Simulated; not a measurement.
# PbO: stress in a strained cell

Aim: deform PbO (equal xy, yz and zx engineering shear strains of -2 %) and compute stress, forces and field gradients with LAPW, PAW and all-electron datasets made for the crystal.

Method: DFT LDA, scalar-relativistic.

## (1) The structure to begin with

The structure is tetragonal, space group P4/nmm (No. 129). The conventional cell has a = 3.974 Å, b = 3.974 Å, c = 5.022 Å, α = 90.00°, β = 90.00°, γ = 90.00°. Around Pb (site symmetry 4mm) lie 4 O at 2.31 Å. O (site symmetry -4m2) has 4 Pb at 2.31 Å in its first shell of neighbours.

As a file:

```cif
data_structure
_symmetry_space_group_name_H-M 'P 1'
_symmetry_Int_Tables_number 1
_cell_length_a 3.9744
_cell_length_b 3.9744
_cell_length_c 5.0220
_cell_angle_alpha 90.000
_cell_angle_beta 90.000
_cell_angle_gamma 90.000
_cell_volume 79.33
loop_
_atom_site_label
_atom_site_type_symbol
_atom_site_fract_x
_atom_site_fract_y
_atom_site_fract_z
_atom_site_occupancy
Pb1 Pb 0.00000 0.50000 0.23510 1
Pb2 Pb 0.50000 0.00000 0.76490 1
O1 O 0.00000 0.00000 0.00000 1
O2 O 0.50000 0.50000 0.00000 1
```

Atoms are numbered in the order of the input: Pb1, Pb2, O3, O4.

## (2) The deformed structure

Space group P4/nmm before, C2/m after.

## (3) Full-potential LAPW

The input, input.yaml:

```yaml
crystal:
  lattice:
    - [3.9744, -0.039744, -0.039744]
    - [-0.039744, 3.9744, -0.039744]
    - [-0.05022, -0.05022, 5.022]
  atoms:
    - { symbol: Pb, position: [0.0, 0.5, 0.2351] }
    - { symbol: Pb, position: [0.5, 0.0, 0.7649] }
    - { symbol: O, position: [0.0, 0.0, 0.0] }
    - { symbol: O, position: [0.5, 0.5, 0.0] }
kpoints:
  mp_grid: { grid: [7, 7, 6] }
  band_path:
    path:
      - [0.0, 0.0, 0.0]
      - [-0.5, 0.5, 0.0]
      - [-0.5, 0.5, 0.5]
      - [0.0, 0.0, 0.5]
      - [0.0, 0.0, 0.0]
      - [-0.5, 0.0, 0.5]
      - [0.0, 0.0, 0.0]
      - [-0.5, 0.0, 0.0]
    npoints: 5
scf:
  occupations: { method: fermi_dirac, width: 0.03 }
hamiltonian:
  xc: lda
  pseudopotentials: { kind: all_electron, lapw: { basis_error: 0.001 } }
output:
  forces: true
  stress: true
  eigenvalues: true
```

Command:

```bash
> dft run input.yaml --threads 1 --pin off --max-ram 4096MiB --backend cpu --events-out ev --progress --plain --runs-dir out
```

Output, cut to the lines that bear on the results:

```text
LAPW: plane waves up to 9.295 Å⁻¹, error target 1.0e-3 eV per atom; small_component_spin mean_spin; O in spheres of 1.009 Å, 8 of its electrons in bands, Dirac shells []; Pb in spheres of 1.282 Å, 46 of its electrons in bands, Dirac shells []
[...]
Pseudopotentials: kind: all_electron
Pseudopotential: Pb, LAPW, valence charge 46, Koelling and Harmon's equation, gaussian nucleus
Pseudopotential: O, LAPW, valence charge 8, Koelling and Harmon's equation, gaussian nucleus
Functional definition: SPW92
[...]
Crystal: 4 atoms, lattice volume = 79.303 Å³
Basis set: ecut = 329.20191531268097 eV, 1065 PW (Γ), exchange–correlation at level 2
Bands: 65, of which v1, the nominal top of the filled ones, is band 54 counted from 1 (53 counted from 0)
Symmetry: 4 space group operations
Space group: C2/m (ITA 12), of the structure as read, at distance tolerance 4.3e-5 Å
k-points: 88 of 294
[...]
SCF iter   1: F=—  HF=-1139601.791920 eV  |F-HF|=—  |Δ(HF+E_count)|=         —  Δρ=8.48e-2  dr2=9.66e0  ethr=8.94e-3  ⟨swp⟩=2.0  Hψ=34455  notcnv=0
[...]
the basis was enlarged: its passes take 477.2 KiB over the memory plan, 1 of 1 planned eigensolver slots
[...]
SCF iter  10: F=-1139597.352402 eV  HF=-1139597.352402 eV  |F-HF|=4.45e-8  |Δ(HF+E_count)|=   6.24e-8  Δρ=5.83e-6  dr2=5.93e-8  ethr=6.09e-10  ⟨swp⟩=2.8  Hψ=16467  notcnv=0
[...]
NSCF: frozen V_eff on 36 k-points
SCF converged after 10 iterations
Free energy (F): -1139597.352402 eV
[...]
E sigma→0 (E₀):  -1139597.352402 eV
Fermi energy:    12.496775 eV
[...]
--- Forces (eV/Å), atoms counted from 1 ---
  atom   1  Pb     0.12357460     0.12357460    -0.14937406
  atom   2  Pb    -0.12357460    -0.12357460     0.14937406
  atom   3  O      0.07105334    -0.07105334     0.00000000
  atom   4  O     -0.07105334     0.07105334     0.00000000
[...]
--- Stress (GPa, compression-positive) ---
       -1.851843       1.215109       0.846947
        1.215109      -1.851843       0.846947
        0.846947       0.846947      -1.410784
  P = ⅓ Tr σ = -1.7048 GPa (-17.048 kbar)
--- Band table (eV; the first three rows and the last of 88) ---
[...]
```

It took 99 s on 1 thread of Intel Xeon Platinum 8488C (Sapphire Rapids), shared host; peak memory 1 GiB.

In short: pressure -1.70 GPa; gap 1.19 eV, indirect from Γ–V2 to Y; largest force 0.230 eV/Å.

## (4) Frozen-core PAW

The input, input.yaml:

```yaml
crystal:
  lattice:
    - [3.9744, -0.039744, -0.039744]
    - [-0.039744, 3.9744, -0.039744]
    - [-0.05022, -0.05022, 5.022]
  atoms:
    - { symbol: Pb, position: [0.0, 0.5, 0.2351] }
    - { symbol: Pb, position: [0.5, 0.0, 0.7649] }
    - { symbol: O, position: [0.0, 0.0, 0.0] }
    - { symbol: O, position: [0.5, 0.5, 0.0] }
kpoints:
  mp_grid: { grid: [7, 7, 6] }
scf:
  occupations: { method: fermi_dirac, width: 0.03 }
hamiltonian:
  xc: lda
  pseudopotentials: { kind: paw }
output:
  forces: true
  stress: true
  eigenvalues: true
  efg: { contact_densities: true }
  write_density: true
  write_potential: true
  elf: true
  volumetric_format: npy
```

Command:

```bash
> dft run input.yaml --threads 1 --pin off --max-ram 4096MiB --backend cpu --events-out ev --progress --plain --runs-dir out
```

Output, cut to the lines that bear on the results:

```text
Pb: output.efg is read without spin–orbit coupling, which moves field gradients at and beside such atoms by some per cent and up to a factor of two; PAW files take it under magnetization.noncollinear and magnetization.spin_orbit
[...]
Pseudopotentials: kind: paw
Pseudopotential: Pb, paw, valence charge 14, recommended cutoff 420 eV (normal)
Pseudopotential: O, paw, valence charge 6, recommended cutoff 420 eV (normal)
[... 1 set-up line as earlier in the session ...]
[...]
Crystal: 4 atoms, lattice volume = 79.303 Å³
Basis set: ecut = 420 eV, 1569 PW (Γ)
Bands: 24, of which v1, the nominal top of the filled ones, is band 20 counted from 1 (19 counted from 0)
[... 2 set-up lines as earlier in the session ...]
k-points: 88 of 294
[...]
--- Stress (GPa, compression-positive) ---
       -1.900022       1.219503       0.844373
        1.219503      -1.900022       0.844373
        0.844372       0.844372      -1.441488
  P = ⅓ Tr σ = -1.7472 GPa (-17.472 kbar)
--- PAW observables at the nuclei: V_zz in 10²¹ V/m², potentials from the cell's mean, atoms counted from 1 ---
  atom   1  Pb V_zz =   -22.344683   η = 0.1301   by run symmetry: allowed
            electrostatic potential = -17479.624550 V   contact ρ = 16469023.209763 e/Å³
  atom   2  Pb V_zz =   -22.344683   η = 0.1301   by run symmetry: allowed
            electrostatic potential = -17479.624550 V   contact ρ = 16469023.209763 e/Å³
  atom   3  O  V_zz =    +0.708443   η = 0.3253   by run symmetry: allowed
            electrostatic potential = -626.480469 V   contact ρ = 2127.486993 e/Å³
  atom   4  O  V_zz =    +0.708443   η = 0.3253   by run symmetry: allowed
            electrostatic potential = -626.480469 V   contact ρ = 2127.486993 e/Å³
--- Band table (eV; the first three rows and the last of 88) ---
[... band rows left out ...]
[...]
```

It took 9.2 s on 1 thread of Intel Xeon Platinum 8488C (Sapphire Rapids), shared host; peak memory 0.53 GiB.

Read from it: pressure -1.75 GPa; gap on the k mesh 1.44 eV; largest force 0.233 eV/Å; Vzz Pb1 -22.34 (η = 0.13), O3 0.71 (η = 0.33) (10²¹ V/m²).

The fields are shown in the conventional cell of this run's space group, carried over from its grid by interpolation.

Density in a lattice plane of the grid's cell (edges 5.57 and 5.68 Å, at 0.000 of the third edge), which holds O.

Values in e/Å³, 12 rows by 12 columns:
```
3.46 1.53 0.33 0.15 0.33 1.54 3.46 1.54 0.33 0.15 0.33 1.53
0.44 0.31 0.20 0.20 0.22 0.33 0.45 0.33 0.22 0.20 0.20 0.31
0.13 0.14 0.20 0.27 0.21 0.15 0.14 0.15 0.21 0.27 0.20 0.14
0.44 0.31 0.20 0.20 0.22 0.33 0.45 0.33 0.22 0.20 0.20 0.31
3.46 1.53 0.33 0.15 0.33 1.54 3.46 1.54 0.33 0.15 0.33 1.53
7.64 3.59 0.48 0.14 0.48 3.59 7.64 3.59 0.48 0.14 0.48 3.59
3.46 1.54 0.33 0.15 0.33 1.53 3.46 1.53 0.33 0.15 0.33 1.54
0.45 0.33 0.22 0.20 0.20 0.31 0.44 0.31 0.20 0.20 0.22 0.33
0.14 0.15 0.21 0.27 0.20 0.14 0.13 0.14 0.20 0.27 0.21 0.15
0.45 0.33 0.22 0.20 0.20 0.31 0.44 0.31 0.20 0.20 0.22 0.33
3.46 1.54 0.33 0.15 0.33 1.53 3.46 1.53 0.33 0.15 0.33 1.54
7.64 3.59 0.48 0.14 0.48 3.59 7.64 3.59 0.48 0.14 0.48 3.59
```
Columns run along the first of these edges and rows up along the second, over one cell in 12 and 12 even steps from the bottom left corner. Atoms in the plane (fractional): O at (0.00, 0.00), O at (0.50, 0.50), O at (1.00, 0.50), O at (0.50, 0.00).

ELF in the same plane.

Values, 12 rows by 12 columns:
```
0.76 0.79 0.38 0.08 0.37 0.79 0.76 0.79 0.37 0.08 0.38 0.79
0.52 0.37 0.15 0.16 0.16 0.36 0.51 0.36 0.16 0.16 0.15 0.37
0.06 0.08 0.16 0.24 0.17 0.09 0.06 0.09 0.17 0.24 0.16 0.08
0.52 0.37 0.15 0.16 0.16 0.36 0.51 0.36 0.16 0.16 0.15 0.37
0.76 0.79 0.38 0.08 0.37 0.79 0.76 0.79 0.37 0.08 0.38 0.79
0.23 0.76 0.54 0.06 0.54 0.76 0.23 0.76 0.54 0.06 0.54 0.76
0.76 0.79 0.37 0.08 0.38 0.79 0.76 0.79 0.38 0.08 0.37 0.79
0.51 0.36 0.16 0.16 0.15 0.37 0.52 0.37 0.15 0.16 0.16 0.36
0.06 0.09 0.17 0.24 0.16 0.08 0.06 0.08 0.16 0.24 0.17 0.09
0.51 0.36 0.16 0.16 0.15 0.37 0.52 0.37 0.15 0.16 0.16 0.36
0.76 0.79 0.37 0.08 0.38 0.79 0.76 0.79 0.38 0.08 0.37 0.79
0.23 0.76 0.54 0.06 0.54 0.76 0.23 0.76 0.54 0.06 0.54 0.76
```
Columns run along the first of these edges and rows up along the second, over one cell in 12 and 12 even steps from the bottom left corner. Atoms in the plane (fractional): O at (0.00, 0.00), O at (0.50, 0.50), O at (1.00, 0.50), O at (0.50, 0.00).

Both are smooth fields of the valence electrons: close to the nuclei they are not physical.

Outside the cores ELF peaks at 0.83 in the shell around O, 0.6 Å from O; 0.60 beside Pb, off the lines to its neighbours, 1.5 Å from Pb.

## (5) All-electron PAW on datasets made for the crystal

Edit input.yaml of step 4 so:

```diff
@@ -16,3 +16,3 @@
   xc: lda
-  pseudopotentials: { kind: paw }
+  pseudopotentials: { kind: all_electron, datasets: crystal }
 output:
@@ -22,5 +22 @@
   efg: { contact_densities: true }
-  write_density: true
-  write_potential: true
-  elf: true
-  volumetric_format: npy
```

Command:

```bash
> dft run input.yaml --threads 1 --pin off --max-ram 4096MiB --backend cpu --events-out ev --progress --plain --runs-dir out
```

Output:

```text
hamiltonian.pseudopotentials.datasets: crystal makes datasets for this crystal and solves the spheres of its atoms anew in each pass: cutoff 340.0 eV, the density's 1360.0 eV; for an error of 0.50 meV an atom under PBE, 2.0 meV for the cell; an energy difference from a run of another recipe may be off by several times the error for the cell, under r2SCAN by more, where some 0.1 meV an atom stays at smaller errors; O in spheres of 1.032 Å, 6 of its electrons in bands; Pb in spheres of 1.254 Å, 14 of its electrons in bands, 8 on its site; only band paths and densities of states list, in semicore columns, the levels of the semicore shells that are solved separately: 5s of Pb, 5p of Pb
Pb: output.efg is read without spin–orbit coupling, which moves field gradients at and beside such atoms by some per cent and up to a factor of two; PAW files take it under magnetization.noncollinear and magnetization.spin_orbit
Engine: dft
[... 1 set-up line as earlier in the session ...]
Pseudopotential: Pb, paw, valence charge 22, recommended cutoff 340 eV (normal), Koelling and Harmon's equation, gaussian nucleus
Pseudopotential: O, paw, valence charge 6, recommended cutoff 340 eV (normal), Koelling and Harmon's equation, gaussian nucleus
[... 1 set-up line as earlier in the session ...]
  exchange = slater_x
  correlation = pw_c
Crystal: 4 atoms, lattice volume = 79.303 Å³
Basis set: ecut = 340 eV, 1139 PW (Γ)
Bands: 24, of which v1, the nominal top of the filled ones, is band 20 counted from 1 (19 counted from 0)
[... 2 set-up lines as earlier in the session ...]
k-points: 88 of 294
Non-local potential: Pb, projectors of the file, l = 0: 1, l = 1: 1, l = 2: 2
Non-local potential: O, projectors of the file, l = 0: 1, l = 1: 2
PAW form: soft (Blöchl's): semilocal exchange-correlation on the pseudo side does not see the compensation charge
PAW one-centre angular grid: Pb, 590 points (default); XC on its mesh's 1779 points in the sphere
PAW one-centre angular grid: O, 110 points (default); XC on its mesh's 1955 points in the sphere
Initial density: superposition of atomic densities (neutral atoms: chi_scale 0, normalization atom)
Initial wavefunctions: pseudopotential atomic-orbital guess
Functional: x = slater, c = lda
iter 1 solved again at ethr=4.24e-2 eV; its pass at ethr=1.00e-1 eV (dr2=1.70e1 eV) is discarded
SCF iter   1: F=—  HF=-1139601.481730 eV  |F-HF|=—  |Δ(HF+E_count)|=         —  Δρ=1.31e-1  dr2=1.69e1  ethr=4.24e-2  ⟨swp⟩=2.0  Hψ=9654  notcnv=0
preconditioner: auto → Resta (q_TF=auto, 2.434 Å⁻¹)  ε∞=3.8  [insulator: Δε(μ)=3.165 eV  Ē_g=15.673 eV  σ=0.030 eV  W_gap=1.00  n_scr=18 (ndim 8)  ℏωp=26.4 eV  f_vac=0.000  D(μ)=0.00/eV (n_scr^D=0)  ε∞_Penn≈3.8]
iter 2 solved again at ethr=3.33e-3 eV; its pass at ethr=4.23e-2 eV (dr2=1.33e0 eV) is discarded
SCF iter   2: F=—  HF=-1139597.877428 eV  |F-HF|=—  |Δ(HF+E_count)|=    3.60e0  Δρ=5.95e-2  dr2=1.37e0  ethr=3.33e-3  ⟨swp⟩=2.4  Hψ=9463  notcnv=0  defer=13
SCF iter   3: F=—  HF=-1139597.459064 eV  |F-HF|=—  |Δ(HF+E_count)|=   4.18e-1  Δρ=1.89e-2  dr2=3.23e-1  ethr=3.33e-3  ⟨swp⟩=3.2  Hψ=5114  notcnv=0  defer=6
SCF iter   4: F=—  HF=-1139597.353474 eV  |F-HF|=—  |Δ(HF+E_count)|=   1.06e-1  Δρ=6.73e-3  dr2=2.47e-2  ethr=8.08e-4  ⟨swp⟩=3.2  Hψ=4872  notcnv=0  defer=7
SCF iter   5: F=—  HF=-1139597.351277 eV  |F-HF|=—  |Δ(HF+E_count)|=   2.20e-3  Δρ=1.52e-3  dr2=1.12e-3  ethr=6.18e-5  ⟨swp⟩=3.2  Hψ=5142  notcnv=0  defer=8
SCF iter   6: F=—  HF=-1139597.353703 eV  |F-HF|=—  |Δ(HF+E_count)|=   2.43e-3  Δρ=6.51e-4  dr2=4.83e-4  ethr=2.79e-6  ⟨swp⟩=3.3  Hψ=5426  notcnv=0  defer=7
SCF iter   7: F=—  HF=-1139597.353634 eV  |F-HF|=—  |Δ(HF+E_count)|=   6.82e-5  Δρ=1.96e-4  dr2=4.24e-5  ethr=1.21e-6  ⟨swp⟩=3.0  Hψ=4025  notcnv=0  defer=3
SCF iter   8: F=—  HF=-1139597.353631 eV  |F-HF|=—  |Δ(HF+E_count)|=   2.95e-6  Δρ=3.58e-5  dr2=1.49e-6  ethr=1.06e-7  ⟨swp⟩=3.0  Hψ=4328  notcnv=0  defer=1
SCF iter   9: F=—  HF=-1139597.353632 eV  |F-HF|=—  |Δ(HF+E_count)|=   7.50e-8  Δρ=1.50e-5  dr2=2.45e-7  ethr=3.71e-9  ⟨swp⟩=3.1  Hψ=4578  notcnv=0  defer=1
SCF iter  10: F=-1139597.353632 eV  HF=-1139597.353632 eV  |F-HF|=7.68e-9  |Δ(HF+E_count)|=   4.61e-8  Δρ=2.83e-6  dr2=1.04e-8  ethr=6.12e-10  ⟨swp⟩=3.0  Hψ=4098  notcnv=0  defer=1
SCF 1 converged in 10 iterations: F = -1139597.353634 eV  dr2 = 1.04e-8
  Residual-converged pass: ⟨swp⟩=3.4  Hψ=4836  notcnv=0  max |occ|·‖R‖ = 6.6e-6 eV (tolerance 6.7e-6 eV)  dr2=9.53e-9  dr2_onsite=1.81e-9  max |Δocc| = 9.5e-16
SCF converged after 10 iterations
Free energy (F): -1139597.353634 eV
Harris-Foulkes:  -1139597.353634 eV  (|F-HF|=7.68e-9)
Internal energy: -1139597.353634 eV  (E = F + TS)
E sigma→0 (E₀):  -1139597.353634 eV
Past the cutoff: the bands carry plane waves up to 1.75 times it, of which those up to 1.5 times it add -0.000183 eV an atom, each by itself; the spheres take 0.000373 eV an atom off the energy for waves past 1.75 times it
By the cutoff:   a pressure is off by up to 0.008 GPa (1.2 times the spheres' own share and the shells' term, over an atom's volume, and 0.004 GPa: a bound that held against runs at twice the plane waves)
Past the cutoffs: a stress includes 0.0028 GPa for waves and charges beyond them, in addition to the slope of what the spheres take
In the spheres:  the bands' charges fall short by 4.0e-6 e at most (sound up to 1e-3), those of shells solved beside the bands by 1.3e-7 e (sound up to 5e-4)
Fermi energy:    12.496784 eV
--- Per-component energies (eV) ---
  The terms above E_closure are by the made datasets' own strengths, without shells solved beside the bands.
--- Forces (eV/Å), atoms counted from 1 ---
  atom   1  Pb     0.12356796     0.12356796    -0.14908078
  atom   2  Pb    -0.12356796    -0.12356796     0.14908078
  atom   3  O      0.07107401    -0.07107401     0.00000000
  atom   4  O     -0.07107401     0.07107401     0.00000000
  max |Σ_I F_I| component: 0.00e0 eV/Å
--- Stress (GPa, compression-positive) ---
       -1.853736       1.215039       0.846926
        1.215039      -1.853736       0.846926
        0.846926       0.846926      -1.411921
  P = ⅓ Tr σ = -1.7065 GPa (-17.065 kbar)
  It holds what live shells' own plane waves past their cutoff add
--- PAW observables at the nuclei: V_zz in 10²¹ V/m², potentials from the cell's mean, atoms counted from 1 ---
  atom   1  Pb V_zz =   -21.921739   η = 0.1371   by run symmetry: allowed
            electrostatic potential = -17472.804764 V   contact ρ = 16457243.249124 e/Å³
  atom   2  Pb V_zz =   -21.921739   η = 0.1371   by run symmetry: allowed
            electrostatic potential = -17472.804764 V   contact ρ = 16457243.249124 e/Å³
  atom   3  O  V_zz =    +0.697029   η = 0.3308   by run symmetry: allowed
            electrostatic potential = -624.449442 V   contact ρ = 2128.008623 e/Å³
  atom   4  O  V_zz =    +0.697029   η = 0.3308   by run symmetry: allowed
            electrostatic potential = -624.449442 V   contact ρ = 2128.008623 e/Å³
--- Band table (eV; the first three rows and the last of 88) ---
  k-point 0: bands = ["-6.4333", "-5.8997", "-4.1440", "-4.1205", "-4.0587", "-4.0545", "-3.9585", "-3.8963", "-3.8901", "-3.8771", "-3.8480", "-2.3829", "4.4909", "5.1292", "7.4152", "7.4371", "9.9609", "10.0595", "10.1934", "11.7562", "14.0840"]
  k-point 1: bands = ["-6.4267", "-5.8955", "-4.1322", "-4.1105", "-4.0628", "-4.0476", "-3.9530", "-3.9086", "-3.9027", "-3.8808", "-3.8554", "-2.3795", "3.8626", "5.9288", "7.4522", "7.4786", "9.9553", "10.0498", "10.1866", "11.6171", "13.8530"]
  k-point 2: bands = ["-6.4135", "-5.8870", "-4.1027", "-4.0859", "-4.0793", "-4.0229", "-3.9393", "-3.9378", "-3.9348", "-3.8903", "-3.8720", "-2.3729", "3.2892", "6.9213", "7.5287", "7.5729", "9.9427", "10.0305", "10.1703", "11.1719", "13.6143"]
  k-point 87: bands = ["-6.0980", "-6.0148", "-4.0141", "-3.9858", "-3.9604", "-3.9503", "-3.9338", "-3.9265", "-3.9045", "-3.9036", "-3.0085", "-2.9129", "3.5492", "3.6104", "7.5169", "7.9552", "9.6846", "9.7284", "10.4293", "10.7693", "15.2541"]
```

Run time: 22 s. Hardware: 1 thread of Intel Xeon Platinum 8488C (Sapphire Rapids), shared host; peak memory 0.93 GiB.

Read from it: pressure -1.71 GPa; gap on the k mesh 1.44 eV; largest force 0.230 eV/Å; Vzz Pb1 -21.92 (η = 0.14), O3 0.70 (η = 0.33) (10²¹ V/m²).

## (6) Side by side

Stress (GPa, compression positive):

| method | xx | yy | zz | yz | xz | xy |
| --- | --- | --- | --- | --- | --- | --- |
| LAPW | -1.85 | -1.85 | -1.41 | 0.85 | 0.85 | 1.22 |
| PAW | -1.90 | -1.90 | -1.44 | 0.84 | 0.84 | 1.22 |
| crystal datasets | -1.85 | -1.85 | -1.41 | 0.85 | 0.85 | 1.22 |

Forces (eV/Å):

| atom | LAPW x | LAPW y | LAPW z | PAW x | PAW y | PAW z | crystal datasets x | crystal datasets y | crystal datasets z |
| --- | --- | --- | --- | --- | --- | --- | --- | --- | --- |
| Pb1 | 0.124 | 0.124 | -0.149 | 0.123 | 0.123 | -0.155 | 0.124 | 0.124 | -0.149 |
| Pb2 | -0.124 | -0.124 | 0.149 | -0.123 | -0.123 | 0.155 | -0.124 | -0.124 | 0.149 |
| O3 | 0.071 | -0.071 | 0.000 | 0.070 | -0.070 | 0.000 | 0.071 | -0.071 | 0.000 |
| O4 | -0.071 | 0.071 | 0.000 | -0.070 | 0.070 | 0.000 | -0.071 | 0.071 | 0.000 |

| method | pressure (GPa) | gap on the k mesh (eV) | largest force (eV/Å) | Vzz Pb1 (10²¹ V/m²) | Vzz O3 (10²¹ V/m²) | SCF cycles, by the record's count |
| --- | --- | --- | --- | --- | --- | --- |
| LAPW | -1.70 | 1.44 | 0.230 | – | – | 10 |
| PAW | -1.75 | 1.44 | 0.233 | -22.34 | 0.71 | 7 |
| crystal datasets | -1.71 | 1.44 | 0.230 | -21.92 | 0.70 | 10 |

## (7) Summary of results

| quantity | value |
| --- | --- |
| pressure | LAPW -1.70, PAW -1.75, crystal datasets -1.71 GPa |
| largest shear or deviatoric stress (LAPW) | 1.22 GPa |

**Reading.** The largest part of the stress beyond the pressure is 1.22 GPa in size, in the xy component; the atoms are carried along and not relaxed. No run of the undeformed cell stands beside it, so pressure and stress hold what the given cell had before the change, as far as its symmetry allows. PAW: stress within 0.05 GPa of LAPW, forces within 6 meV/Å. Crystal datasets: stress within 0.01 GPa of LAPW, forces within 1 meV/Å. Spin-orbit coupling is left out, though the cell holds Pb; in elements this heavy it can shift bands and gaps by tenths of an eV.

These are semilocal Kohn-Sham gaps, which aren't the measured quantity. Such gaps usually fall short of the measured ones; spin-orbit coupling, left out here, narrows gaps with Pb, so the two errors partly cancel.
